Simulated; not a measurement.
# AsH2+ (singlet): wB97M-V, HSE06 over a scan of the distance As1–H3, cc-pVDZ, part 2 of 3

Gaussian basis; cc-pVDZ, all electrons in the functionals.

**9. wB97M-V, 2.881 Å**

in.yaml

```yaml
crystal:
  periodic: [false, false, false]
  atoms:
    - {symbol: As, position_ang: [0.000000, -0.040516, -0.012621]}
    - {symbol: H, position_ang: [0.000000, 1.032183, -1.103520]}
    - {symbol: H, position_ang: [0.000000, 1.979445, 2.041624]}
basis:
  gaussian: {orbitals: cc-pVDZ}
total_charge: 1
magnetization: {spin_polarized: true, initial_magnetization: 0}
hamiltonian: {xc: {name: wB97M-V}}
output: {forces: true, orbitals: {seedname: orbitals}}
```

Run with:

```bash
$ dft run in.yaml --threads 1 --pin off --events-out ev --progress --plain --max-ram 2393MiB
```

Standard output:

```text
Functional definition: wB97M-V
  name "wB97M-V"
  cite "Mardirossian & Head-Gordon, J. Chem. Phys. 144, 214110 (2016) doi:10.1063/1.4952647"
  cite "Becke, J. Chem. Phys. 107, 8554 (1997) doi:10.1063/1.475007"
  cite "Vydrov & Van Voorhis, J. Chem. Phys. 133, 244103 (2010) doi:10.1063/1.3521275"
  # Of w^i u^j: cxij and so on, Table III.
  parameter omega = 0.3/bohr
  parameter cx = 0.15
  parameter cx01 = 1.007
  parameter cx10 = 0.259
  parameter css00 = 0.443
  parameter css04 = -1.437
  parameter css10 = -4.535
  parameter css20 = -3.390
  parameter css43 = 4.278
  parameter cos00 = 1.000
  parameter cos10 = 1.358
  parameter cos20 = 2.924
  parameter cos21 = -8.812
  parameter cos60 = -1.390
  parameter cos61 = 9.142
  parameter b = 6.0
  parameter c = 0.01
  gx(w, u) = 1 - cx + cx01*u + cx10*w
  gss(w, u) = css00 + css04*u^4 + css10*w + css20*w^2 + css43*w^4*u^3
  gos(w, u) = cos00 + cos10*w + (cos20 + cos21*u)*w^2 + (cos60 + cos61*u)*w^6
  exchange = spin_sum(e_x_unif_sr(omega)*gx(b97_w, b97_u_x)) + cx*exact_x_sr(omega) + exact_x_lr(omega)
  correlation = spin_sum(e_c_pw_mod_same_spin*gss(b97_w, b97_u_same))
      + integral(e_c_pw_mod_opposite_spin*gos(b97_w_opposite, b97_u_opposite)) + vv10(b, c)
417 factors; integrals over basis functions are off by at most 1.0e-3 eV
118 factors; integrals over basis functions are off by at most 2.4e-5 eV
mean field evaluation 1: about -60854.2894 eV, gradient 7.8e0 eV
mean field evaluation 2: about -60854.3347 eV, gradient 9.6e0 eV
mean field evaluation 4: about -60855.2786 eV, gradient 6.1e-1 eV
mean field evaluation 8: about -60855.2884 eV, gradient 3.2e-2 eV
mean field evaluation 16: about -60855.2884 eV, gradient 2.8e-5 eV
mean field evaluation 32: about -60855.9638 eV, gradient 2.7e-1 eV
mean field evaluation 64: about -60855.9532 eV, gradient 5.2e-1 eV
mean field evaluation 96: about -60855.7501 eV, gradient 1.7e0 eV
mean field -60855.96497641 eV, -2236.4154632286 hartree, gradient 5.6e-6 eV, S^2 0.815539; 10 other end points of the search recorded, 0 dependent functions left out
the calculation of the forces begins
reference -60855.96500562 eV, -2236.4154643018 hartree; 17, 17 occupied and 20, 20 virtual orbitals, 417 factors
Total energy: -60855.96500562 eV, -2236.4154643018 hartree
Atom 0 at     0.000000    -0.040516    -0.012621 Å, force    -0.000001     0.423349     0.498488 eV/Å
Atom 1 at     0.000000     1.032183    -1.103520 Å, force     0.000000     0.042034    -0.005341 eV/Å
Atom 2 at     0.000000     1.979445     2.041624 Å, force     0.000000    -0.465383    -0.493147 eV/Å
Dipole moment:    -0.000122     0.260286     0.052914 e Å
```

Wall time 32 s (1 thread of Arm Neoverse V1, shared host).

From the report: ⟨S²⟩ of the determinant 0.816 (pure singlet: 0.00). The determinant of wB97M-V (⟨S²⟩ 0.82) is far from a pure spin state, so its energy mixes those of several spin states; that is harmless only where they are near-degenerate.

From 1.530 Å: +295.6 kJ/mol.

**10. wB97M-V, 3.319 Å**

in.yaml

```yaml
crystal:
  periodic: [false, false, false]
  atoms:
    - {symbol: As, position_ang: [0.000000, -0.044539, -0.016712]}
    - {symbol: H, position_ang: [0.000000, 1.028160, -1.107611]}
    - {symbol: H, position_ang: [0.000000, 2.282517, 2.349840]}
basis:
  gaussian: {orbitals: cc-pVDZ}
total_charge: 1
magnetization: {spin_polarized: true, initial_magnetization: 0}
hamiltonian: {xc: {name: wB97M-V}}
output: {forces: true, orbitals: {seedname: orbitals}}
```

Launched as before.

Standard output:

```text
Functional definition: wB97M-V
  name "wB97M-V"
  cite "Mardirossian & Head-Gordon, J. Chem. Phys. 144, 214110 (2016) doi:10.1063/1.4952647"
  cite "Becke, J. Chem. Phys. 107, 8554 (1997) doi:10.1063/1.475007"
  cite "Vydrov & Van Voorhis, J. Chem. Phys. 133, 244103 (2010) doi:10.1063/1.3521275"
  # Of w^i u^j: cxij and so on, Table III.
  parameter omega = 0.3/bohr
  parameter cx = 0.15
  parameter cx01 = 1.007
  parameter cx10 = 0.259
  parameter css00 = 0.443
  parameter css04 = -1.437
  parameter css10 = -4.535
  parameter css20 = -3.390
  parameter css43 = 4.278
  parameter cos00 = 1.000
  parameter cos10 = 1.358
  parameter cos20 = 2.924
  parameter cos21 = -8.812
  parameter cos60 = -1.390
  parameter cos61 = 9.142
  parameter b = 6.0
  parameter c = 0.01
  gx(w, u) = 1 - cx + cx01*u + cx10*w
  gss(w, u) = css00 + css04*u^4 + css10*w + css20*w^2 + css43*w^4*u^3
  gos(w, u) = cos00 + cos10*w + (cos20 + cos21*u)*w^2 + (cos60 + cos61*u)*w^6
  exchange = spin_sum(e_x_unif_sr(omega)*gx(b97_w, b97_u_x)) + cx*exact_x_sr(omega) + exact_x_lr(omega)
  correlation = spin_sum(e_c_pw_mod_same_spin*gss(b97_w, b97_u_same))
      + integral(e_c_pw_mod_opposite_spin*gos(b97_w_opposite, b97_u_opposite)) + vv10(b, c)
418 factors; integrals over basis functions are off by at most 1.0e-3 eV
118 factors; integrals over basis functions are off by at most 4.8e-5 eV
mean field evaluation 1: about -60852.0549 eV, gradient 9.8e0 eV
mean field evaluation 2: about -60848.7836 eV, gradient 2.1e1 eV
mean field evaluation 4: about -60854.4282 eV, gradient 1.3e0 eV
mean field evaluation 8: about -60854.4544 eV, gradient 2.4e-2 eV
mean field evaluation 16: about -60854.4544 eV, gradient 1.6e-5 eV
mean field evaluation 32: about -60855.7622 eV, gradient 4.4e-5 eV
mean field evaluation 64: about -60854.4542 eV, gradient 1.8e0 eV
mean field evaluation 96: about -60855.7622 eV, gradient 3.9e-6 eV
mean field -60855.78389401 eV, -2236.4088085732 hartree, gradient 1.1e-9 eV, S^2 1.003386; 6 other end points of the search recorded, 0 dependent functions left out
the calculation of the forces begins
reference -60855.78392423 eV, -2236.4088096837 hartree; 17, 17 occupied and 20, 20 virtual orbitals, 418 factors
Total energy: -60855.78392423 eV, -2236.4088096837 hartree
Atom 0 at     0.000000    -0.044539    -0.016712 Å, force    -0.000000     0.143077     0.205833 eV/Å
Atom 1 at     0.000000     1.028160    -1.107611 Å, force     0.000000     0.033664    -0.019129 eV/Å
Atom 2 at     0.000000     2.282517     2.349840 Å, force    -0.000000    -0.176741    -0.186704 eV/Å
Dipole moment:    -0.000000     0.225488     0.016016 e Å
```

It took 39 s on 1 thread of Arm Neoverse V1, shared host.

From the report: ⟨S²⟩ of the determinant 1.003 (pure singlet: 0.00). The determinant of wB97M-V (⟨S²⟩ 1.00) is far from a pure spin state, so its energy mixes those of several spin states; that is harmless only where they are near-degenerate.

From 1.530 Å: +313.0 kJ/mol.

**11. wB97M-V, 4.041 Å**

in.yaml

```yaml
crystal:
  periodic: [false, false, false]
  atoms:
    - {symbol: As, position_ang: [0.000000, -0.051171, -0.023456]}
    - {symbol: H, position_ang: [0.000000, 1.021528, -1.114355]}
    - {symbol: H, position_ang: [0.000000, 2.782103, 2.857904]}
basis:
  gaussian: {orbitals: cc-pVDZ}
total_charge: 1
magnetization: {spin_polarized: true, initial_magnetization: 0}
hamiltonian: {xc: {name: wB97M-V}}
output: {forces: true, orbitals: {seedname: orbitals}}
```

Same command.

Standard output:

```text
Functional definition: wB97M-V
  name "wB97M-V"
  cite "Mardirossian & Head-Gordon, J. Chem. Phys. 144, 214110 (2016) doi:10.1063/1.4952647"
  cite "Becke, J. Chem. Phys. 107, 8554 (1997) doi:10.1063/1.475007"
  cite "Vydrov & Van Voorhis, J. Chem. Phys. 133, 244103 (2010) doi:10.1063/1.3521275"
  # Of w^i u^j: cxij and so on, Table III.
  parameter omega = 0.3/bohr
  parameter cx = 0.15
  parameter cx01 = 1.007
  parameter cx10 = 0.259
  parameter css00 = 0.443
  parameter css04 = -1.437
  parameter css10 = -4.535
  parameter css20 = -3.390
  parameter css43 = 4.278
  parameter cos00 = 1.000
  parameter cos10 = 1.358
  parameter cos20 = 2.924
  parameter cos21 = -8.812
  parameter cos60 = -1.390
  parameter cos61 = 9.142
  parameter b = 6.0
  parameter c = 0.01
  gx(w, u) = 1 - cx + cx01*u + cx10*w
  gss(w, u) = css00 + css04*u^4 + css10*w + css20*w^2 + css43*w^4*u^3
  gos(w, u) = cos00 + cos10*w + (cos20 + cos21*u)*w^2 + (cos60 + cos61*u)*w^6
  exchange = spin_sum(e_x_unif_sr(omega)*gx(b97_w, b97_u_x)) + cx*exact_x_sr(omega) + exact_x_lr(omega)
  correlation = spin_sum(e_c_pw_mod_same_spin*gss(b97_w, b97_u_same))
      + integral(e_c_pw_mod_opposite_spin*gos(b97_w_opposite, b97_u_opposite)) + vv10(b, c)
416 factors; integrals over basis functions are off by at most 1.0e-3 eV
118 factors; integrals over basis functions are off by at most 9.7e-5 eV
mean field evaluation 1: about -60850.3170 eV, gradient 9.7e0 eV
mean field evaluation 2: about -60840.1255 eV, gradient 2.5e1 eV
mean field evaluation 4: about -60853.1924 eV, gradient 5.5e0 eV
mean field evaluation 8: about -60853.5936 eV, gradient 1.9e-1 eV
mean field evaluation 16: about -60853.5940 eV, gradient 5.4e-5 eV
mean field evaluation 32: about -60855.6569 eV, gradient 2.7e-1 eV
mean field evaluation 64: about -60853.5648 eV, gradient 9.3e0 eV
mean field evaluation 96: about -60855.6691 eV, gradient 7.5e-4 eV
mean field -60855.66914480 eV, -2236.4045916174 hartree, gradient 8.8e-10 eV, S^2 1.002391; 8 other end points of the search recorded, 0 dependent functions left out
the calculation of the forces begins
reference -60855.66917740 eV, -2236.4045928153 hartree; 17, 17 occupied and 20, 20 virtual orbitals, 416 factors
Total energy: -60855.66917740 eV, -2236.4045928153 hartree
Atom 0 at     0.000000    -0.051171    -0.023456 Å, force    -0.000000     0.023434     0.094044 eV/Å
Atom 1 at     0.000000     1.021528    -1.114355 Å, force     0.000000     0.036208    -0.031297 eV/Å
Atom 2 at     0.000000     2.782103     2.857904 Å, force    -0.000000    -0.059642    -0.062747 eV/Å
Dipole moment:    -0.000000     0.103396    -0.116972 e Å
```

It took 39 s on 1 thread of Arm Neoverse V1, shared host.

From the report: ⟨S²⟩ of the determinant 1.002 (pure singlet: 0.00). The determinant of wB97M-V (⟨S²⟩ 1.00) is far from a pure spin state, so its energy mixes those of several spin states; that is harmless only where they are near-degenerate.

From 1.530 Å: +324.1 kJ/mol.

**12. wB97M-V, 5.294 Å**

in.yaml

```yaml
crystal:
  periodic: [false, false, false]
  atoms:
    - {symbol: As, position_ang: [0.000000, -0.062681, -0.035161]}
    - {symbol: H, position_ang: [0.000000, 1.010018, -1.126060]}
    - {symbol: H, position_ang: [0.000000, 3.649112, 3.739628]}
basis:
  gaussian: {orbitals: cc-pVDZ}
total_charge: 1
magnetization: {spin_polarized: true, initial_magnetization: 0}
hamiltonian: {xc: {name: wB97M-V}}
output: {orbitals: {seedname: orbitals}}
```

Same command.

Standard output (excerpt; [...] marks lines left out):

```text
Functional definition: wB97M-V
  name "wB97M-V"
  cite "Mardirossian & Head-Gordon, J. Chem. Phys. 144, 214110 (2016) doi:10.1063/1.4952647"
  cite "Becke, J. Chem. Phys. 107, 8554 (1997) doi:10.1063/1.475007"
  cite "Vydrov & Van Voorhis, J. Chem. Phys. 133, 244103 (2010) doi:10.1063/1.3521275"
  # Of w^i u^j: cxij and so on, Table III.
[...]
  gx(w, u) = 1 - cx + cx01*u + cx10*w
[...]
415 factors; integrals over basis functions are off by at most 1.0e-3 eV
118 factors; integrals over basis functions are off by at most 1.3e-4 eV
[...]
mean field -60855.62733872 eV, -2236.4030552722 hartree, gradient 2.3e-6 eV, S^2 1.002293; 12 other end points of the search recorded, 0 dependent functions left out
reference -60855.62737439 eV, -2236.4030565831 hartree; 17, 17 occupied and 20, 20 virtual orbitals, 415 factors
Total energy: -60855.62737439 eV, -2236.4030565831 hartree
```

Run time: 50 s. Hardware: 1 thread of Arm Neoverse V1, shared host.

From the report: ⟨S²⟩ of the determinant 1.002 (pure singlet: 0.00). The determinant of wB97M-V (⟨S²⟩ 1.00) is far from a pure spin state, so its energy mixes those of several spin states; that is harmless only where they are near-degenerate.

From 1.530 Å: +328.2 kJ/mol.

**13. HSE06, 1.234 Å**

in.yaml

```yaml
crystal:
  periodic: [false, false, false]
  atoms:
    - {symbol: As, position_ang: [0.000000, -0.025388, 0.002764]}
    - {symbol: H, position_ang: [0.000000, 1.047311, -1.088135]}
    - {symbol: H, position_ang: [0.000000, 0.839809, 0.882646]}
basis:
  gaussian: {orbitals: cc-pVDZ}
total_charge: 1
magnetization: {spin_polarized: true, initial_magnetization: 0}
hamiltonian: {xc: {name: HSE06}}
```

Launched as before.

Standard output (excerpt; [...] marks lines left out):

```text
Functional definition: HSE06
  name "HSE06"
  cite "Heyd, Scuseria & Ernzerhof, J. Chem. Phys. 118, 8207 (2003) doi:10.1063/1.1564060"
  cite "Krukau, Vydrov, Izmaylov & Scuseria, J. Chem. Phys. 125, 224106 (2006) doi:10.1063/1.2404663"
  cite "Heyd & Scuseria, J. Chem. Phys. 120, 7274 (2004) doi:10.1063/1.1668634"
  cite "Ernzerhof & Perdew, J. Chem. Phys. 109, 3313 (1998) doi:10.1063/1.476928"
[...]
415 factors; integrals over basis functions are off by at most 1.1e-3 eV
36 factors; integrals over basis functions are off by at most 6.2e-7 eV
[...]
mean field -60853.76531154 eV, -2236.3346270354 hartree, gradient 6.3e-6 eV, S^2 0.000000; 1 other end points of the search recorded, 0 dependent functions left out
reference -60853.76533377 eV, -2236.3346278525 hartree; 17, 17 occupied and 20, 20 virtual orbitals, 415 factors
Total energy: -60853.76533377 eV, -2236.3346278525 hartree
```

Wall time 1.4 s (1 thread of Arm Neoverse V1, shared host).

From the report: ⟨S²⟩ of the determinant 0.000 (pure singlet: 0.00).

**14. HSE06, 1.371 Å**

in.yaml

```yaml
crystal:
  periodic: [false, false, false]
  atoms:
    - {symbol: As, position_ang: [0.000000, -0.026646, 0.001485]}
    - {symbol: H, position_ang: [0.000000, 1.046053, -1.089414]}
    - {symbol: H, position_ang: [0.000000, 0.934605, 0.979051]}
basis:
  gaussian: {orbitals: cc-pVDZ}
total_charge: 1
magnetization: {spin_polarized: true, initial_magnetization: 0}
hamiltonian: {xc: {name: HSE06}}
```

Same command.

Standard output (excerpt; [...] marks lines left out):

```text
Functional definition: HSE06
  name "HSE06"
  cite "Heyd, Scuseria & Ernzerhof, J. Chem. Phys. 118, 8207 (2003) doi:10.1063/1.1564060"
  cite "Krukau, Vydrov, Izmaylov & Scuseria, J. Chem. Phys. 125, 224106 (2006) doi:10.1063/1.2404663"
  cite "Heyd & Scuseria, J. Chem. Phys. 120, 7274 (2004) doi:10.1063/1.1668634"
  cite "Ernzerhof & Perdew, J. Chem. Phys. 109, 3313 (1998) doi:10.1063/1.476928"
[...]
415 factors; integrals over basis functions are off by at most 1.1e-3 eV
36 factors; integrals over basis functions are off by at most 6.2e-7 eV
[...]
mean field -60854.78579550 eV, -2236.3721291292 hartree, gradient 1.0e-5 eV, S^2 0.000000; 1 other end points of the search recorded, 0 dependent functions left out
reference -60854.78581803 eV, -2236.3721299572 hartree; 17, 17 occupied and 20, 20 virtual orbitals, 415 factors
Total energy: -60854.78581803 eV, -2236.3721299572 hartree
```

Run time: 1.4 s. Hardware: 1 thread of Arm Neoverse V1, shared host.

From the report: ⟨S²⟩ of the determinant 0.000 (pure singlet: 0.00).

**15. HSE06, 1.530 Å**

in.yaml

```yaml
crystal:
  periodic: [false, false, false]
  atoms:
    - {symbol: As, position_ang: [0.000000, -0.028106, 0.000000]}
    - {symbol: H, position_ang: [0.000000, 1.044592, -1.090899]}
    - {symbol: H, position_ang: [0.000000, 1.044590, 1.090902]}
basis:
  gaussian: {orbitals: cc-pVDZ}
total_charge: 1
magnetization: {spin_polarized: true, initial_magnetization: 0}
hamiltonian: {xc: {name: HSE06}}
```

The command is unchanged.

Standard output (excerpt; [...] marks lines left out):

```text
Functional definition: HSE06
  name "HSE06"
  cite "Heyd, Scuseria & Ernzerhof, J. Chem. Phys. 118, 8207 (2003) doi:10.1063/1.1564060"
  cite "Krukau, Vydrov, Izmaylov & Scuseria, J. Chem. Phys. 125, 224106 (2006) doi:10.1063/1.2404663"
  cite "Heyd & Scuseria, J. Chem. Phys. 120, 7274 (2004) doi:10.1063/1.1668634"
  cite "Ernzerhof & Perdew, J. Chem. Phys. 109, 3313 (1998) doi:10.1063/1.476928"
[...]
417 factors; integrals over basis functions are off by at most 7.0e-4 eV
36 factors; integrals over basis functions are off by at most 5.4e-7 eV
[...]
mean field -60855.10306002 eV, -2236.3837883855 hartree, gradient 1.1e-5 eV, S^2 0.000000; 1 other end points of the search recorded, 0 dependent functions left out
reference -60855.10308279 eV, -2236.3837892220 hartree; 17, 17 occupied and 20, 20 virtual orbitals, 417 factors
Total energy: -60855.10308279 eV, -2236.3837892220 hartree
```

Run time: 1.4 s. Hardware: 1 thread of Arm Neoverse V1, shared host.

From the report: ⟨S²⟩ of the determinant 0.000 (pure singlet: 0.00).

(Part 2 of 3 ends here.)
